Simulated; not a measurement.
**Si2Mo: properties at the relaxed cell**

The task, for Si2Mo: relax it again with other functionals.

Method: DFT PBE, scalar-relativistic, plane waves, PAW.

### Step 1. The starting structure

It takes space group P6_222 (No. 180, hexagonal). Conventional cell: a = 4.613 Å, b = 4.613 Å, c = 6.609 Å, α = 90.00°, β = 90.00°, γ = 120.00°. Si (site symmetry 2) has 5 Si at 2.56 to 2.69 Å and 5 Mo at 2.58 to 2.68 Å as nearest neighbours. Around Mo (site symmetry 222) lie 10 Si at 2.58 to 2.68 Å.

As a file:

```cif
data_structure
_symmetry_space_group_name_H-M 'P 1'
_symmetry_Int_Tables_number 1
_cell_length_a 4.6130
_cell_length_b 4.6130
_cell_length_c 6.6094
_cell_angle_alpha 90.000
_cell_angle_beta 90.000
_cell_angle_gamma 120.000
_cell_volume 121.81
loop_
_atom_site_label
_atom_site_type_symbol
_atom_site_fract_x
_atom_site_fract_y
_atom_site_fract_z
_atom_site_occupancy
Si1 Si 0.16398 0.83602 0.83333 1
Si2 Si 0.32796 0.16398 0.16667 1
Si3 Si 0.83602 0.67204 0.50000 1
Si4 Si 0.83602 0.16398 0.83333 1
Si5 Si 0.67204 0.83602 0.16667 1
Si6 Si 0.16398 0.32796 0.50000 1
Mo1 Mo 0.50000 0.00000 0.50000 1
Mo2 Mo 0.00000 0.50000 0.16667 1
Mo3 Mo 0.50000 0.50000 0.83333 1
```

It goes back to an entry of the Materials Project, which need not be the stable form.

It is the result of an earlier relaxation at this level (volume 13.53 Å³/atom; gap on the mesh: 0.19 eV).

### Step 2. The cell under PBEsol

File input.yaml:

```yaml
crystal:
  lattice:
    - [4.6130378836, 0.0, 0.0]
    - [-2.3065189418, 3.9950079958, 0.0]
    - [0.0, 0.0, 6.6094224731]
  atoms:
    - { symbol: Si, position: [0.1639792765, 0.8360207235, 0.8333333333] }
    - { symbol: Si, position: [0.327958553, 0.1639792765, 0.1666666667] }
    - { symbol: Si, position: [0.8360207235, 0.672041447, 0.5] }
    - { symbol: Si, position: [0.8360207235, 0.1639792765, 0.8333333333] }
    - { symbol: Si, position: [0.672041447, 0.8360207235, 0.1666666667] }
    - { symbol: Si, position: [0.1639792765, 0.327958553, 0.5] }
    - { symbol: Mo, position: [0.5, 0.0, 0.5] }
    - { symbol: Mo, position: [0.0, 0.5, 0.1666666667] }
    - { symbol: Mo, position: [0.5, 0.5, 0.8333333333] }
basis:
  ecutwfc: 420
kpoints:
  mp_grid: { grid: [9, 9, 6] }
hamiltonian:
  xc: pbesol
scf:
  occupations: { method: gaussian, width: 0.01 }
output:
  forces: true
  stress: true
  eigenvalues: true
relax:
  adjacent_minimum: "off"
  f_tol: 0.005
  max_steps: 50
  cell: { stress_tol: 0.05 }
```

Run with:

```
dft run input.yaml --threads 2 --pin off --max-ram 5120MiB --backend cpu --events-out ev --progress --plain --runs-dir out
```

The log of the run:

```text
Warning: RAYON_NUM_THREADS=2 ignored (pool sized by the plan → 2); use --threads N
Engine: dft, aarch64-unknown-linux-gnu
Pseudopotentials: kind: paw
Pseudopotential: Si, paw, valence charge 4, recommended cutoff 420 eV (normal), Si.paw
Pseudopotential: Mo, paw, valence charge 14, recommended cutoff 420 eV (normal), Mo.paw
Functional definition: PBEsol
  exchange = pbesol_x
  correlation = pbesol_c
Crystal: 9 atoms, lattice volume = 121.806 Å³
Basis set: ecut = 420 eV, 2405 PW (Γ), exchange–correlation on 64×64×90 points (8 copies of the dense FFT grid, shifted against one another)
Bands: 42, of which v1, the nominal top of the filled ones, is band 33 counted from 1 (32 counted from 0)
Symmetry: 12 space group operations
Space group: P6222 (ITA 180), of the structure as read, at distance tolerance 5.0e-5 Å
k-points: 48 of 486 (time reversal used)
Non-local potential: Si, projectors of the file, l = 0: 2, l = 1: 2, l = 2: 2
Non-local potential: Mo, projectors of the file, l = 0: 3, l = 1: 2, l = 2: 2, l = 3: 1
PAW form: soft (Blöchl's): semilocal exchange-correlation on the pseudo side does not see the compensation charge
PAW frozen core: Si, regenerated for the run's functional, and the local potential with it (the file was generated under x = pbe(κ = 0.804, μ = 0.2195149727645171), c = pbe(β = 0.06672455060314922))
PAW frozen core: Mo, regenerated for the run's functional, and the local potential with it (the file was generated under x = pbe(κ = 0.804, μ = 0.2195149727645171), c = pbe(β = 0.06672455060314922))
PAW one-centre angular grid: Si, 110 points (default); XC on 64 Gauss nodes
PAW one-centre angular grid: Mo, 590 points (default); XC on 64 Gauss nodes
Initial density: superposition of atomic densities (neutral atoms: chi_scale 0, normalization atom), corrected by the library's trained network
Initial wavefunctions: pseudopotential atomic-orbital guess
Functional: x = pbesol(κ = 0.804, μ = 0.12345679012345678), c = pbesol(β = 0.046)
SCF iter   1: F=—  HF=-18426.511231 eV  |F-HF|=—  |Δ(HF+E_count)|=         —  Δρ=6.56e-3  dr2=4.42e-2  ethr=1.77e-3  ⟨swp⟩=7.0  Hψ=8668  notcnv=0
preconditioner: auto → Resta (q_TF=auto, 2.463 Å⁻¹)  ε∞=10.4  [insulator: Δε(μ)=0.192 eV  Ē_g=7.112 eV  σ=0.010 eV  W_gap=1.00  n_scr=22 (ndim 8)  ℏωp=21.8 eV  f_vac=0.000  D(μ)=0.00/eV (n_scr^D=0)  ε∞_Penn≈10.4]
SCF iter   2: F=—  HF=-18426.507358 eV  |F-HF|=—  |Δ(HF+E_count)|=   3.87e-3  Δρ=3.45e-3  dr2=9.38e-3  ethr=6.69e-5  ⟨swp⟩=1.9  Hψ=2533  notcnv=0  defer=91
SCF iter   3: F=—  HF=-18426.506192 eV  |F-HF|=—  |Δ(HF+E_count)|=   1.17e-3  Δρ=4.45e-4  dr2=2.02e-4  ethr=1.42e-5  ⟨swp⟩=2.6  Hψ=2994  notcnv=0  defer=129
SCF iter   4: F=—  HF=-18426.506169 eV  |F-HF|=—  |Δ(HF+E_count)|=   2.37e-5  Δρ=6.11e-5  dr2=1.97e-6  ethr=3.06e-7  ⟨swp⟩=2.3  Hψ=2722  notcnv=0  defer=129
SCF iter   5: F=—  HF=-18426.506051 eV  |F-HF|=—  |Δ(HF+E_count)|=   1.18e-4  Δρ=7.84e-6  dr2=3.59e-8  ethr=1.52e-10  ⟨swp⟩=8.4  Hψ=10345  notcnv=0
SCF iter   6: F=-18426.506051 eV  HF=-18426.506051 eV  |F-HF|=4.91e-10  |Δ(HF+E_count)|=   2.21e-9  Δρ=1.07e-6  dr2=1.15e-9  ethr=5.45e-11  ⟨swp⟩=2.0  Hψ=5679  notcnv=0
SCF 1 converged in 6 iterations: F = -18426.506051 eV  dr2 = 1.15e-9
relax step   1: F+E_penalty+E_count = -18426.50605102 eV  Δ(F+E_penalty+E_count) = +0.000e0 eV  max|allowed force component| = 3.215e-2 eV/Å  Δτ_max = 0.0000 Å  P = -4.898 GPa  Ω = 121.806 Å³  (6 SCF iters, dr2 threshold 1.00e-7 eV, accepted)
Crystal: 9 atoms, lattice volume = 118.074 Å³
Basis set: ecut = 420 eV, 2331 PW (Γ), exchange–correlation on 64×64×90 points (8 copies of the dense FFT grid, shifted against one another)
Initial density: handed on by an earlier stage of this run
Initial wavefunctions: those handed on with the density
iter 1 solved again at ethr=7.37e-6 eV; its pass at ethr=3.10e-3 eV (dr2=4.87e-3 eV) is discarded
SCF iter   1: F=—  HF=-18426.546585 eV  |F-HF|=—  |Δ(HF+E_count)|=         —  Δρ=1.86e-3  dr2=4.70e-3  ethr=7.37e-6  ⟨swp⟩=3.8  Hψ=9801  notcnv=0
preconditioner: auto → Resta (q_TF=auto, 2.476 Å⁻¹)  ε∞=10.1  [insulator: Δε(μ)=0.167 eV  Ē_g=7.324 eV  σ=0.010 eV  W_gap=1.00  n_scr=22 (ndim 8)  ℏωp=22.1 eV  f_vac=0.000  D(μ)=0.00/eV (n_scr^D=0)  ε∞_Penn≈10.1]
SCF iter   2: F=—  HF=-18426.545681 eV  |F-HF|=—  |Δ(HF+E_count)|=   9.04e-4  Δρ=1.01e-3  dr2=1.04e-3  ethr=7.12e-6  ⟨swp⟩=2.0  Hψ=2383  notcnv=0
SCF iter   3: F=—  HF=-18426.545484 eV  |F-HF|=—  |Δ(HF+E_count)|=   1.98e-4  Δρ=1.44e-4  dr2=1.39e-5  ethr=1.57e-6  ⟨swp⟩=2.0  Hψ=2572  notcnv=0
SCF iter   4: F=—  HF=-18426.545411 eV  |F-HF|=—  |Δ(HF+E_count)|=   7.25e-5  Δρ=2.12e-5  dr2=3.99e-7  ethr=2.10e-8  ⟨swp⟩=3.0  Hψ=3921  notcnv=0
iter 5 did not close the SCF: its close was put off for the readings that it lacked (scf_convergence_deferred on its scf_iter line)
SCF iter   5: F=-18426.545411 eV  HF=-18426.545411 eV  |F-HF|=5.12e-8  |Δ(HF+E_count)|=   7.23e-8  Δρ=5.99e-6  dr2=5.75e-8  ethr=6.05e-10  ⟨swp⟩=2.0  Hψ=3585  notcnv=0
SCF iter   6: F=-18426.545411 eV  HF=-18426.545411 eV  |F-HF|=1.20e-9  |Δ(HF+E_count)|=   1.24e-8  Δρ=1.03e-6  dr2=1.46e-9  ethr=8.71e-11  ⟨swp⟩=1.8  Hψ=5897  notcnv=0
SCF 2 converged in 6 iterations: F = -18426.545411 eV  dr2 = 1.46e-9
relax step   2: F+E_penalty+E_count = -18426.54541094 eV  Δ(F+E_penalty+E_count) = -3.936e-2 eV  max|allowed force component| = 4.491e-2 eV/Å  Δτ_max = 0.0041 Å  P = +1.772 GPa  Ω = 118.074 Å³  energy of the carried Pulay correction = +7.938e-4 eV  (6 SCF iters, dr2 threshold 9.00e-7 eV, accepted)
Crystal: 9 atoms, lattice volume = 119.043 Å³
iter 1 solved again at ethr=4.46e-7 eV; its pass at ethr=3.10e-3 eV (dr2=2.95e-4 eV) is discarded
SCF iter   1: F=—  HF=-18426.550762 eV  |F-HF|=—  |Δ(HF+E_count)|=         —  Δρ=4.88e-4  dr2=2.97e-4  ethr=4.46e-7  ⟨swp⟩=2.7  Hψ=9605  notcnv=0
preconditioner: auto → Resta (q_TF=auto, 2.473 Å⁻¹)  ε∞=10.2  [insulator: Δε(μ)=0.173 eV  Ē_g=7.265 eV  σ=0.010 eV  W_gap=1.00  n_scr=22 (ndim 8)  ℏωp=22.1 eV  f_vac=0.000  D(μ)=0.00/eV (n_scr^D=0)  ε∞_Penn≈10.2]
SCF iter   2: F=—  HF=-18426.550617 eV  |F-HF|=—  |Δ(HF+E_count)|=   1.46e-4  Δρ=2.67e-4  dr2=6.49e-5  ethr=4.46e-7  ⟨swp⟩=1.4  Hψ=2179  notcnv=0
SCF iter   3: F=—  HF=-18426.550602 eV  |F-HF|=—  |Δ(HF+E_count)|=   1.43e-5  Δρ=4.13e-5  dr2=1.56e-6  ethr=9.83e-8  ⟨swp⟩=2.5  Hψ=2793  notcnv=0
iter 4 did not close the SCF: its close was put off for the readings that it lacked (scf_convergence_deferred on its scf_iter line)
SCF iter   4: F=-18426.550602 eV  HF=-18426.550602 eV  |F-HF|=7.37e-9  |Δ(HF+E_count)|=   2.54e-7  Δρ=6.35e-6  dr2=2.92e-8  ethr=2.37e-9  ⟨swp⟩=2.4  Hψ=2827  notcnv=0
iter 5 did not close the SCF: its close was put off for the readings that it lacked (scf_convergence_deferred on its scf_iter line)
SCF iter   5: F=-18426.550602 eV  HF=-18426.550602 eV  |F-HF|=5.82e-11  |Δ(HF+E_count)|=   5.05e-9  Δρ=6.31e-7  dr2=2.62e-10  ethr=4.43e-11  ⟨swp⟩=2.4  Hψ=2922  notcnv=0
SCF iter   6: F=-18426.550602 eV  HF=-18426.550602 eV  |F-HF|=1.09e-11  |Δ(HF+E_count)|=  2.91e-11  Δρ=9.73e-8  dr2=1.28e-11  ethr=1.00e-12  ⟨swp⟩=1.0  Hψ=4563  notcnv=0
SCF 3 converged in 6 iterations: F = -18426.550602 eV  dr2 = 1.28e-11
relax step   3: F+E_penalty+E_count = -18426.55060205 eV  Δ(F+E_penalty+E_count) = -5.191e-3 eV  max|allowed force component| = 5.275e-3 eV/Å  Δτ_max = 0.0022 Å  P = -0.076 GPa  Ω = 119.043 Å³  energy of the carried Pulay correction = +5.853e-4 eV  (6 SCF iters, dr2 threshold 9.00e-7 eV, accepted)
Crystal: 9 atoms, lattice volume = 119.003 Å³
iter 1 solved again at ethr=3.28e-9 eV; its pass at ethr=3.10e-3 eV (dr2=2.17e-6 eV) is discarded
SCF iter   1: F=—  HF=-18426.550714 eV  |F-HF|=—  |Δ(HF+E_count)|=         —  Δρ=3.22e-5  dr2=2.30e-6  ethr=3.28e-9  ⟨swp⟩=2.1  Hψ=8747  notcnv=0
preconditioner: auto → Resta (q_TF=auto, 2.473 Å⁻¹)  ε∞=10.2  [insulator: Δε(μ)=0.172 eV  Ē_g=7.268 eV  σ=0.010 eV  W_gap=1.00  n_scr=22 (ndim 8)  ℏωp=22.1 eV  f_vac=0.000  D(μ)=0.00/eV (n_scr^D=0)  ε∞_Penn≈10.2]
SCF iter   2: F=—  HF=-18426.550626 eV  |F-HF|=—  |Δ(HF+E_count)|=   8.77e-5  Δρ=1.63e-5  dr2=4.81e-7  ethr=3.28e-9  ⟨swp⟩=2.5  Hψ=2858  notcnv=0
iter 3 did not close the SCF: its close was put off for the readings that it lacked (scf_convergence_deferred on its scf_iter line)
SCF iter   3: F=-18426.550626 eV  HF=-18426.550626 eV  |F-HF|=9.36e-9  |Δ(HF+E_count)|=   1.29e-7  Δρ=2.89e-6  dr2=1.38e-8  ethr=7.28e-10  ⟨swp⟩=2.0  Hψ=2757  notcnv=0
iter 4 did not close the SCF: its close was put off for the readings that it lacked (scf_convergence_deferred on its scf_iter line)
SCF iter   4: F=-18426.550626 eV  HF=-18426.550626 eV  |F-HF|=2.18e-11  |Δ(HF+E_count)|=   3.52e-9  Δρ=4.92e-7  dr2=1.48e-10  ethr=2.09e-11  ⟨swp⟩=2.0  Hψ=2898  notcnv=0
iter 5 did not close the SCF: its close was put off for the readings that it lacked (scf_convergence_deferred on its scf_iter line)
SCF iter   5: F=-18426.550626 eV  HF=-18426.550626 eV  |F-HF|=3.64e-12  |Δ(HF+E_count)|=  1.09e-11  Δρ=5.32e-8  dr2=2.46e-12  ethr=1.00e-12  ⟨swp⟩=1.1  Hψ=2026  notcnv=0
SCF iter   6: F=-18426.550626 eV  HF=-18426.550626 eV  |F-HF|=3.64e-12  |Δ(HF+E_count)|=  7.28e-12  Δρ=8.77e-9  dr2=9.07e-14  ethr=1.00e-12  ⟨swp⟩=1.0  Hψ=4226  notcnv=0
SCF 4 converged in 6 iterations: F = -18426.550626 eV  dr2 = 9.07e-14
relax step   4: F+E_penalty+E_count = -18426.55062594 eV  Δ(F+E_penalty+E_count) = -2.389e-5 eV  max|allowed force component| = 1.652e-3 eV/Å  Δτ_max = 0.0002 Å  P = -0.004 GPa  Ω = 119.003 Å³  energy of the carried Pulay correction = +5.938e-4 eV  (6 SCF iters, dr2 threshold 1.89e-8 eV, accepted)
Initial wavefunctions: pseudopotential atomic-orbital guess (no wavefunctions were taken with the density)
iter 1 solved again at ethr=2.20e-7 eV; its pass at ethr=3.10e-3 eV (dr2=1.45e-4 eV) is discarded
SCF iter   1: F=—  HF=-18426.550161 eV  |F-HF|=—  |Δ(HF+E_count)|=         —  Δρ=2.63e-5  dr2=9.80e-8  ethr=2.20e-7  ⟨swp⟩=3.4  Hψ=14238  notcnv=0
eigensolver tolerance schedule: the retry pair's looser diagonalisation over-reported the residual by 1481.76 of it (diagonalisation noise at 0.12 of the residual, at the tolerance the schedule requests for it); recorded, not acted on — ethr = c·dr2/N_el stays at c = 1.0e-1
SCF iter   2: F=—  HF=-18426.550082 eV  |F-HF|=—  |Δ(HF+E_count)|=   7.92e-5  Δρ=1.36e-5  dr2=2.74e-8  ethr=1.48e-10  ⟨swp⟩=2.1  Hψ=3622  notcnv=0
SCF iter   3: F=—  HF=-18426.550082 eV  |F-HF|=—  |Δ(HF+E_count)|=   2.17e-8  Δρ=1.35e-6  dr2=1.90e-9  ethr=4.15e-11  ⟨swp⟩=2.5  Hψ=3591  notcnv=0
SCF iter   4: F=—  HF=-18426.550082 eV  |F-HF|=—  |Δ(HF+E_count)|=  1.96e-10  Δρ=4.61e-7  dr2=1.68e-10  ethr=2.88e-12  ⟨swp⟩=2.0  Hψ=2446  notcnv=0
iter 5 did not close the SCF: its close was put off for the readings that it lacked (scf_convergence_deferred on its scf_iter line)
SCF iter   5: F=-18426.550082 eV  HF=-18426.550082 eV  |F-HF|=0.00e0  |Δ(HF+E_count)|=  3.64e-12  Δρ=6.09e-8  dr2=1.68e-12  ethr=1.00e-12  ⟨swp⟩=1.0  Hψ=2016  notcnv=0
SCF iter   6: F=-18426.550082 eV  HF=-18426.550082 eV  |F-HF|=3.64e-12  |Δ(HF+E_count)|=  3.64e-12  Δρ=5.71e-9  dr2=2.27e-14  ethr=1.00e-12  ⟨swp⟩=2.0  Hψ=5680  notcnv=0
SCF 5 converged in 6 iterations: F = -18426.550082 eV  dr2 = 2.27e-14
relax step   5: F+E_penalty+E_count = -18426.55008196 eV  Δ(F+E_penalty+E_count) = +5.440e-4 eV  max|allowed force component| = 1.654e-3 eV/Å  Δτ_max = 0.0000 Å  P = -0.010 GPa  Ω = 119.003 Å³  stress off target by 1.34e-2 GPa  SCF on the basis re-selected at this cell (its energy is not comparable with the rows above)  (6 SCF iters)
basis re-selected at this cell: Δ(F+E_penalty+E_count) = +5.440e-4 eV, ΔP = -0.006 GPa vs the last step (what re-selecting the basis moved, of the pressure what is left beyond the Pulay correction that the steps carried, after the strain that the cell walked since its last selection, with what the two solves' SCF thresholds leave and, on support functions, any second-order correction that the steps lacked; it is no measure of the basis error at this ecutwfc). This SCF's stress stands 1.34e-2 GPa from its target on what of the cell is left free (relax.cell.stress_tol is 5.00e-2 GPa) and its largest allowed force component is 1.65e-3 eV/Å (relax.f_tol is 5.00e-3 eV/Å): within both
SCF converged after 6 iterations
Free energy (F): -18426.550082 eV
Harris-Foulkes:  -18426.550082 eV  (|F-HF|=3.64e-12)
Internal energy: -18426.550082 eV  (E = F + TS)
E sigma→0 (E₀):  -18426.550082 eV
Fermi energy:    16.716712 eV
--- Per-component energies (eV) ---
  E_band       = -124.707147
  E_kinetic    = 1598.653299
  E_local      = -3416.915914  (includes V_loc(G=0)·N_el)
  E_nonlocal   = 585.377376
  E_hartree    = 1273.569491
  E_xc         = -891.431529
  E_vxc        = -987.781944  (∫ρ·V_xc dr)
  E_paw        = -12425.608711  (= ΣΔE_a)
  E_vpaw       = -451.179042  (= ΣTr[D̂ρ^β])
  E_aug_tail   = 0.000101  (compensation charges beyond the density's cutoff)
  E_ewald      = -5151.011457
  E_core_change = 0.817262  (= ΣΔE_core)
  E_smearing   = -0.000000  (= −TS)
  E_closure    = 0.000000  (closes the sum)
  Σ components = -18426.550082   (vs F -18426.550082, Δ=0.00e0)
--- Forces (eV/Å), atoms counted from 1 ---
  atom   1  Si    -0.00143275     0.00082720     0.00000000
  atom   2  Si    -0.00143275    -0.00082720    -0.00000000
  atom   3  Si    -0.00000000     0.00165439    -0.00000000
  atom   4  Si     0.00143275    -0.00082720    -0.00000000
  atom   5  Si     0.00143275     0.00082720     0.00000000
  atom   6  Si     0.00000000    -0.00165439     0.00000000
  atom   7  Mo    -0.00000000     0.00000000    -0.00000000
  atom   8  Mo     0.00000000    -0.00000000    -0.00000000
  atom   9  Mo     0.00000000     0.00000000     0.00000000
  max |Σ_I F_I| component: 2.32e-16 eV/Å
--- Stress (GPa, compression-positive) ---
       -0.013416      -0.000000      -0.000000
       -0.000000      -0.013416       0.000000
       -0.000000       0.000000      -0.003578
  P = ⅓ Tr σ = -0.0101 GPa (-0.101 kbar)
--- Band table (eV; the first three rows and the last of 48) ---
  k-point 0: bands = ["-44.3490", "-44.3174", "-44.3174", "-18.6271", "-18.6245", "-18.6245", "-18.6127", "-18.6127", "-18.5225", "-18.4635", "-18.4635", "-18.4457", "2.5807", "5.6783", "5.6783", "9.3294", "10.0466", "10.0466", "10.6120", "10.6120", "11.4237", "11.7102", "11.7102", "12.0424", "12.9729", "12.9729", "13.4093", "13.4093", "13.6490", "13.6490", "13.9519", "14.5655", "15.8490", "18.6985", "19.0691", "19.0691", "19.2017", "19.2133", "19.4682", "19.4682", "19.7100", "19.7100"]
  k-point 1: bands = ["-44.3477", "-44.3242", "-44.3118", "-18.6533", "-18.6231", "-18.6207", "-18.6043", "-18.5880", "-18.5236", "-18.4884", "-18.4534", "-18.4419", "2.6839", "4.8699", "6.4814", "9.4121", "9.9163", "10.3058", "10.3399", "10.9418", "10.9612", "11.4395", "11.5902", "11.7980", "13.2296", "13.2436", "13.2614", "13.6601", "13.6912", "13.7473", "14.0759", "14.6221", "16.0709", "18.7834", "18.8552", "19.1126", "19.1553", "19.2342", "19.2431", "19.2493", "19.5844", "19.7212"]
  k-point 2: bands = ["-44.3440", "-44.3315", "-44.3082", "-18.6717", "-18.6261", "-18.6129", "-18.5991", "-18.5477", "-18.5256", "-18.5108", "-18.4755", "-18.4275", "2.9879", "4.1172", "7.2049", "9.6450", "9.7516", "9.9755", "10.1644", "11.0561", "11.1919", "11.2533", "11.2937", "11.4676", "13.0468", "13.1248", "13.2611", "13.3754", "14.0211", "14.4499", "14.5850", "14.8899", "16.3340", "18.7565", "18.7686", "18.8316", "19.1780", "19.2467", "19.3151", "19.3734", "19.4021", "19.5224"]
  k-point 47: bands = ["-44.3379", "-44.3225", "-44.3225", "-18.6723", "-18.6624", "-18.6624", "-18.5729", "-18.5729", "-18.5497", "-18.4614", "-18.4614", "-18.4215", "5.6086", "5.6086", "5.8812", "6.9824", "6.9824", "8.3370", "10.6069", "10.8254", "10.8254", "11.6562", "12.7923", "12.7923", "13.3501", "13.3501", "13.4332", "13.5041", "14.7972", "14.7972", "15.1686", "15.1686", "16.0758", "17.2944", "17.8811", "17.8811", "18.5163", "18.5163", "18.6958", "18.9311", "18.9311", "19.9770"]
--- Relaxed structure (4 steps of the walk, 4 accepted, 1 SCFs on fresh bases) ---
  F+E_penalty+E_count = -18426.55008196 eV   max|allowed force component| = 1.654e-3 eV/Å   (the final SCF, on the basis selected at the relaxed cell)
  cell:  # Å, volume = 119.0031 Å³
    - [4.57447852220785, -9.558802881085732e-34, -3.5845510804071496e-34]
    - [-2.287239261103925, 3.961614609298296, -1.053344065192344e-34]
    - [-5.135837394940508e-34, -4.707850945362132e-34, 6.566660896818301]
  atoms:
    - { symbol: Si, position: [0.1641884001584445, 0.8358115998415555, 0.8333333333333334] }
    - { symbol: Si, position: [0.32837680031688893, 0.1641884001584445, 0.1666666666666667] }
    - { symbol: Si, position: [0.8358115998415554, 0.671623199683111, 0.5] }
    - { symbol: Si, position: [0.8358115998415554, 0.1641884001584445, 0.8333333333333334] }
    - { symbol: Si, position: [0.671623199683111, 0.8358115998415555, 0.1666666666666667] }
    - { symbol: Si, position: [0.1641884001584445, 0.328376800316889, 0.5] }
    - { symbol: Mo, position: [0.49999999999999994, 1.517672253534064e-35, 0.5] }
    - { symbol: Mo, position: [2.7755575615628914e-17, 0.5, 0.1666666666666667] }
    - { symbol: Mo, position: [0.5, 0.5, 0.8333333333333334] }
```

It took 60 s on 2 threads of Arm Neoverse V2, shared host; peak memory 0.47 GiB.

Step by step:

```csv
step,energy from step 1 (eV/cell),largest force component (eV/Å),pressure (GPa),volume (Å³)
1,0.0000,0.0321,-4.90,121.81
2,-0.0394,0.0449,1.77,118.07
3,-0.0446,0.0053,-0.08,119.04
4,-0.0446,0.0017,0.00,119.00
5,-0.0440,0.0017,-0.01,119.00
```

Step 1 is the start. Step 5 repeats the geometry before it on a plane-wave basis chosen anew for that cell, so its energy need not be comparable with the rows above.

|  | before | after | change |
| --- | --- | --- | --- |
| a (Å) | 4.613 | 4.574 | -0.8 % |
| b (Å) | 4.613 | 4.574 | -0.8 % |
| c (Å) | 6.609 | 6.567 | -0.6 % |
| volume (Å³/atom) | 13.53 | 13.22 | -2.3 % |
| shortest distance (Å) | 2.563 | 2.546 | -0.7 % |
| space group (0.01 Å) | P6_222 | P6_222 | same |

The run keeps the 12 symmetry operations of the start, so it could not have lowered the symmetry.

(Part 1 of 4 ends here.)
